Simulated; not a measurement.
**CuS (Cmcm): magnetic orders compared**

Which of a few magnetic orders of CuS (Cmcm) is lowest at one geometry?

Computed with an electronic-structure code (DFT r²SCAN, scalar-relativistic, plane waves, PAW, unless a step's input says otherwise).

## (1) The starting structure

The structure is orthorhombic, space group Cmcm (No. 63). The conventional cell has a = 3.767 Å, b = 6.537 Å, c = 16.350 Å, α = 90.00°, β = 90.00°, γ = 90.00°. Cu (site symmetry m2m) has 3 S at 2.17 to 2.18 Å as nearest neighbours. Cu (site symmetry m) has 4 S at 2.28 to 2.34 Å as nearest neighbours. Around S (site symmetry m2m) lie 5 Cu at 2.17 to 2.34 Å. S (site symmetry m) has 1 S at 2.10 Å and 3 Cu at 2.28 to 2.29 Å as nearest neighbours.

Coordinates:

```
CELL_PARAMETERS angstrom
1.88329 -3.26846 0.00000
1.88329 3.26846 0.00000
0.00000 0.00000 16.34989
ATOMIC_POSITIONS crystal
Cu 0.65813 0.34187 0.75000
Cu 0.34187 0.65813 0.25000
Cu 0.66568 0.33432 0.10689
Cu 0.33432 0.66568 0.60689
Cu 0.33432 0.66568 0.89311
Cu 0.66568 0.33432 0.39311
S 0.67459 0.32541 0.25000
S 0.32541 0.67459 0.75000
S 0.99905 0.00095 0.06428
S 0.00095 0.99905 0.56428
S 0.00095 0.99905 0.93572
S 0.99905 0.00095 0.43572
```

An earlier run at r²SCAN left this cell at 16.774 Å³/atom and 0.00 GPa (8×8×2 mesh).

## (2) Ferrimagnetic, in the cell as typed

input.yaml

```yaml
crystal:
  lattice:
    - [1.8832919243, -3.2684609601, 0.0]
    - [1.8832919243, 3.2684609601, 0.0]
    - [0.0, 0.0, 16.3498871853]
  atoms:
    - { symbol: Cu, position: [0.6581340676, 0.3418659324, 0.75], spin: 1.0 }
    - { symbol: Cu, position: [0.3418659324, 0.6581340676, 0.25], spin: 1.0 }
    - { symbol: Cu, position: [0.6656788947, 0.3343211053, 0.1068898595], spin: -1.0 }
    - { symbol: Cu, position: [0.3343211053, 0.6656788947, 0.6068898595], spin: -1.0 }
    - { symbol: Cu, position: [0.3343211053, 0.6656788947, 0.8931101405], spin: -1.0 }
    - { symbol: Cu, position: [0.6656788947, 0.3343211053, 0.3931101405], spin: -1.0 }
    - { symbol: S, position: [0.6745851564, 0.3254148436, 0.25] }
    - { symbol: S, position: [0.3254148436, 0.6745851564, 0.75] }
    - { symbol: S, position: [0.9990540006, 0.0009459994, 0.0642807476] }
    - { symbol: S, position: [0.0009459994, 0.9990540006, 0.5642807476] }
    - { symbol: S, position: [0.0009459994, 0.9990540006, 0.9357192524] }
    - { symbol: S, position: [0.9990540006, 0.0009459994, 0.4357192524] }
basis:
  ecutwfc: 500
  ecutrho_ratio: 4
kpoints:
  mp_grid: { grid: [8, 8, 2] }
hamiltonian:
  xc: r2scan
scf:
  occupations: { method: gaussian, width: 0.05 }
  lower_state_search: "off"
output:
  forces: true
  stress: true
  eigenvalues: true
  populations: true
magnetization:
  spin_polarized: true
```

On the command line:

```console
$ dft run input.yaml --threads 8 --pin off --max-ram 22528MiB --backend cpu --events-out ev --progress --plain --runs-dir out
```

What it wrote (excerpt; [...] marks lines left out):

```text
Warning: RAYON_NUM_THREADS=8 ignored (pool sized by the plan → 8); use --threads N
[...]
Pseudopotentials: kind: paw
Pseudopotential: Cu, paw, valence charge 19, recommended cutoff 500 eV (meta_gga), Cu.paw
Pseudopotential: S, paw, valence charge 6, recommended cutoff 500 eV (meta_gga), S.paw
Functional definition: r2SCAN
[...]
Crystal: 12 atoms, lattice volume = 201.282 Å³
Basis set: ecut = 500 eV, 5075 PW (Γ), exchange–correlation on 120×120×480 points (64 copies of the dense FFT grid, shifted against one another)
Bands: 94, of which v1, the nominal top of the filled ones, is band 75 counted from 1 (74 counted from 0)
Symmetry: 8 space group operations
Space group: Cmcm (ITA 63), of the structure as read, at distance tolerance 5.9e-5 Å
Magnetic group: BNS 63.457 (UNI 555), of the structure as read, at distance tolerance 5.9e-5 Å
k-points: 42 of 128
[...]
Starting moments: Σ|m| = 6 μB on 6 of 12 sites
[...]
SCF iter   1: F=-45204.692156 eV  HF=-45228.379119 eV  |F-HF|=2.37e1  |Δ(HF+E_count)|=         —  Δρ=9.57e-2 (↑6.93e-2 ↓9.57e-2)  dr2=2.84e1  dr2_τ=1.16e-1  dr2_m=4.64e0  M=-0.747 μB ∫|m|=2.449 μB  β_m=0.30  ethr=3.10e-3  ⟨swp⟩=5.2  Hψ=29060  notcnv=0  defer=381
[...]
spin=Collinear: Kerker preconditioning applied to the charge; magnetization (m = ρ↑ − ρ↓) channel mixes plain (no charge-response kernel on spin).
[...]
spin-set hold released at iteration 6 (site moments contracting): the magnetisation degrees of freedom join the quasi-Newton model from the next iteration; the mixer history was flushed
[...]
WARN: the starting moments were not kept: the SCF closed with an absolute magnetisation of 1.3e-5 μB, where they sum to 6 μB in size (6 sites). That is at most 0.1 of that sum. Measured as dr2_m measures the in/out step, that magnetisation stands 3.1e-11 eV from none, at or under the [...]
SCF converged after 23 iterations
Magnetization: 0.0000 μB (75.0000 up, 75.0000 down)
Absolute magnetization: 0.0000 μB (∫|ρ↑−ρ↓|, with the PAW one-centre terms)
Spin contamination: 0.0000 ħ² per cell (⟨S²⟩ above its minimum at these occupations)
[...]
Free energy (F): -45225.751900 eV
[...]
E sigma→0 (E₀):  -45225.749972 eV
Entropy (-TS):   -0.003855 eV (-0.321 meV/atom)
Fermi energy:    9.280179 eV
[...]
--- Forces (eV/Å), atoms counted from 1 ---
  atom   1  Cu     0.00000000     0.00117618     0.00000000
  atom   2  Cu     0.00000000    -0.00117618     0.00000000
  atom   3  Cu     0.00000000     0.00071551     0.00147043
  atom   4  Cu    -0.00000000    -0.00071551     0.00147043
  atom   5  Cu    -0.00000000    -0.00071551    -0.00147043
  atom   6  Cu     0.00000000     0.00071551    -0.00147043
  atom   7  S      0.00000000    -0.00102480     0.00000000
  atom   8  S      0.00000000     0.00102480     0.00000000
[...]
--- Stress (GPa, compression-positive) ---
        0.007756       0.000000       0.000000
        0.000000       0.008236       0.000000
        0.000000       0.000000      -0.014609
  P = ⅓ Tr σ = 0.0005 GPa (0.005 kbar)
--- Band table (eV; the first three rows and the last of 84) ---
[...]
--- Löwdin populations: 12 sites ---
  site symbol       q [e]    m [muB]
     0     Cu     18.3660     0.0000
     1     Cu     18.3660     0.0000
     2     Cu     18.3378     0.0000
     3     Cu     18.3378     0.0000
     4     Cu     18.3378     0.0000
     5     Cu     18.3378     0.0000
     6      S      6.7509     0.0000
     7      S      6.7509     0.0000
     8      S      6.3107     0.0000
     9      S      6.3107     0.0000
    10      S      6.3107     0.0000
    11      S      6.3107     0.0000
  spilling = 0.007814 (of n_electrons = 150.000000)
```

It took 40 s on 8 threads of Intel Xeon 6975P-C (Granite Rapids), shared host; peak memory 2.6 GiB.

In short: volume 16.774 Å³/atom, pressure 0.00 GPa, metallic, no moment left.

In this order, neighbours among magnetic atoms: 0 of 4 parallel, 8 of 8 parallel (shell by shell, nearest first).

## (3) Antiferromagnetic, in the cell as typed

input.yaml: that of step 2 with these lines changed.

```diff
@@ -7,7 +7,7 @@
     - { symbol: Cu, position: [0.6581340676, 0.3418659324, 0.75], spin: 1.0 }
-    - { symbol: Cu, position: [0.3418659324, 0.6581340676, 0.25], spin: 1.0 }
-    - { symbol: Cu, position: [0.6656788947, 0.3343211053, 0.1068898595], spin: -1.0 }
+    - { symbol: Cu, position: [0.3418659324, 0.6581340676, 0.25], spin: -1.0 }
+    - { symbol: Cu, position: [0.6656788947, 0.3343211053, 0.1068898595], spin: 1.0 }
     - { symbol: Cu, position: [0.3343211053, 0.6656788947, 0.6068898595], spin: -1.0 }
     - { symbol: Cu, position: [0.3343211053, 0.6656788947, 0.8931101405], spin: -1.0 }
-    - { symbol: Cu, position: [0.6656788947, 0.3343211053, 0.3931101405], spin: -1.0 }
+    - { symbol: Cu, position: [0.6656788947, 0.3343211053, 0.3931101405], spin: 1.0 }
     - { symbol: S, position: [0.6745851564, 0.3254148436, 0.25] }
```

On the command line:

```console
$ dft run input.yaml --threads 8 --pin off --max-ram 22528MiB --backend cpu --events-out ev --progress --plain --runs-dir out
```

What it wrote (excerpt; [...] marks lines left out):

```text
Warning: RAYON_NUM_THREADS=8 ignored (pool sized by the plan → 8); use --threads N
[...]
Pseudopotentials: kind: paw
Pseudopotential: Cu, paw, valence charge 19, recommended cutoff 500 eV (meta_gga), Cu.paw
Pseudopotential: S, paw, valence charge 6, recommended cutoff 500 eV (meta_gga), S.paw
Functional definition: r2SCAN
[...]
Crystal: 12 atoms, lattice volume = 201.282 Å³
Basis set: ecut = 500 eV, 5075 PW (Γ), exchange–correlation on 120×120×480 points (64 copies of the dense FFT grid, shifted against one another)
Bands: 94, of which v1, the nominal top of the filled ones, is band 75 counted from 1 (74 counted from 0)
Symmetry: 4 space group operations
Space group: Amm2 (ITA 38), of the structure as read, at distance tolerance 5.9e-5 Å
Magnetic group: BNS 63.460 (UNI 558), of the structure as read, at distance tolerance 5.9e-5 Å
k-points: 42 of 128 (time reversal used)
[...]
Starting moments: Σ|m| = 6 μB on 6 of 12 sites
Starting magnetic order: antiferromagnet; an inversion exchanges its spin sublattices: spin-degenerate at every k-point
[...]
WARN: the starting moments were not kept: the SCF closed with an absolute magnetisation of 3.7e-5 μB, where they sum to 6 μB in size (6 sites). That is at most 0.1 of that sum. Measured as dr2_m measures the in/out step, that magnetisation stands 7.7e-11 eV from none, at or under the [...]
  atom   2  Cu     0.00000000    -0.00117611     0.00000000
  atom   3  Cu     0.00000000     0.00071543     0.00147096
  atom   4  Cu     0.00000000    -0.00071543     0.00147112
  atom   5  Cu     0.00000000    -0.00071543    -0.00147112
  atom   6  Cu     0.00000000     0.00071543    -0.00147096
  atom   7  S      0.00000000    -0.00102463     0.00000000
  atom   8  S      0.00000000     0.00102464     0.00000000
[...]
--- Stress (GPa, compression-positive) ---
        0.007796       0.000000       0.000000
        0.000000       0.008275       0.000000
        0.000000       0.000000      -0.014582
  P = ⅓ Tr σ = 0.0005 GPa (0.005 kbar)
--- Band table (eV; the first three rows and the last of 84) ---
[...]
--- Löwdin populations: 12 sites ---
  site symbol       q [e]    m [muB]
     0     Cu     18.3660    -0.0000
     1     Cu     18.3660     0.0000
     2     Cu     18.3378    -0.0000
     3     Cu     18.3378     0.0000
     4     Cu     18.3378     0.0000
     5     Cu     18.3378    -0.0000
     6      S      6.7509    -0.0000
     7      S      6.7509     0.0000
     8      S      6.3107     0.0000
     9      S      6.3107    -0.0000
    10      S      6.3107    -0.0000
    11      S      6.3107     0.0000
  spilling = 0.007814 (of n_electrons = 150.000000)
```

It took 61 s on 8 threads of Intel Xeon 6975P-C (Granite Rapids), shared host; peak memory 2.5 GiB.

Result: volume 16.774 Å³/atom, pressure 0.00 GPa, no gap, no moment left.

In this order, neighbours among magnetic atoms: 0 of 4 parallel, 6 of 8 parallel (shell by shell, nearest first).

## (4) Antiferromagnetic, in the cell as typed

input.yaml: that of step 3 with these lines changed.

```diff
@@ -8,6 +8,6 @@
     - { symbol: Cu, position: [0.3418659324, 0.6581340676, 0.25], spin: -1.0 }
-    - { symbol: Cu, position: [0.6656788947, 0.3343211053, 0.1068898595], spin: 1.0 }
-    - { symbol: Cu, position: [0.3343211053, 0.6656788947, 0.6068898595], spin: -1.0 }
-    - { symbol: Cu, position: [0.3343211053, 0.6656788947, 0.8931101405], spin: -1.0 }
-    - { symbol: Cu, position: [0.6656788947, 0.3343211053, 0.3931101405], spin: 1.0 }
+    - { symbol: Cu, position: [0.6656788947, 0.3343211053, 0.1068898595], spin: -1.0 }
+    - { symbol: Cu, position: [0.3343211053, 0.6656788947, 0.6068898595], spin: 1.0 }
+    - { symbol: Cu, position: [0.3343211053, 0.6656788947, 0.8931101405], spin: 1.0 }
+    - { symbol: Cu, position: [0.6656788947, 0.3343211053, 0.3931101405], spin: -1.0 }
     - { symbol: S, position: [0.6745851564, 0.3254148436, 0.25] }
```

On the command line:

```console
$ dft run input.yaml --threads 8 --pin off --max-ram 22528MiB --backend cpu --events-out ev --progress --plain --runs-dir out
```

What it wrote (excerpt; [...] marks lines left out):

```text
Warning: RAYON_NUM_THREADS=8 ignored (pool sized by the plan → 8); use --threads N
[...]
Pseudopotentials: kind: paw
Pseudopotential: Cu, paw, valence charge 19, recommended cutoff 500 eV (meta_gga), Cu.paw
Pseudopotential: S, paw, valence charge 6, recommended cutoff 500 eV (meta_gga), S.paw
Functional definition: r2SCAN
[...]
Crystal: 12 atoms, lattice volume = 201.282 Å³
Basis set: ecut = 500 eV, 5075 PW (Γ), exchange–correlation on 120×120×480 points (64 copies of the dense FFT grid, shifted against one another)
Bands: 94, of which v1, the nominal top of the filled ones, is band 75 counted from 1 (74 counted from 0)
Symmetry: 4 space group operations
Space group: Amm2 (ITA 38), of the structure as read, at distance tolerance 5.9e-5 Å
Magnetic group: BNS 63.460 (UNI 558), of the structure as read, at distance tolerance 5.9e-5 Å
k-points: 42 of 128 (time reversal used)
[...]
Starting moments: Σ|m| = 6 μB on 6 of 12 sites
Starting magnetic order: antiferromagnet; an inversion exchanges its spin sublattices: spin-degenerate at every k-point
[...]
WARN: the starting moments were not kept: the SCF closed with an absolute magnetisation of 3.2e-5 μB, where they sum to 6 μB in size (6 sites). That is at most 0.1 of that sum. Measured as dr2_m measures the in/out step, that magnetisation stands 5.1e-11 eV from none, at or under the [...]
  atom   2  Cu     0.00000000    -0.00117617     0.00000000
  atom   3  Cu     0.00000000     0.00071545     0.00147045
  atom   4  Cu    -0.00000000    -0.00071545     0.00147054
  atom   5  Cu    -0.00000000    -0.00071545    -0.00147054
  atom   6  Cu     0.00000000     0.00071545    -0.00147045
  atom   7  S      0.00000000    -0.00102461     0.00000000
  atom   8  S      0.00000000     0.00102462     0.00000000
[...]
--- Stress (GPa, compression-positive) ---
        0.007791       0.000000       0.000000
        0.000000       0.008270       0.000000
        0.000000       0.000000      -0.014575
  P = ⅓ Tr σ = 0.0005 GPa (0.005 kbar)
--- Band table (eV; the first three rows and the last of 84) ---
[...]
--- Löwdin populations: 12 sites ---
  site symbol       q [e]    m [muB]
     0     Cu     18.3660    -0.0000
     1     Cu     18.3660     0.0000
     2     Cu     18.3378     0.0000
     3     Cu     18.3378    -0.0000
     4     Cu     18.3378    -0.0000
     5     Cu     18.3378     0.0000
     6      S      6.7509    -0.0000
     7      S      6.7509     0.0000
     8      S      6.3107     0.0000
     9      S      6.3107    -0.0000
    10      S      6.3107    -0.0000
    11      S      6.3107     0.0000
  spilling = 0.007814 (of n_electrons = 150.000000)
```

Wall time 52 s (8 threads of Intel Xeon 6975P-C (Granite Rapids), shared host); peak memory 2.5 GiB.

Read off: volume 16.774 Å³/atom, pressure 0.00 GPa, a metal on this mesh, no moment left.

In this order, neighbours among magnetic atoms: 4 of 4 parallel, 6 of 8 parallel (shell by shell, nearest first).

[end of part 1 of 2]
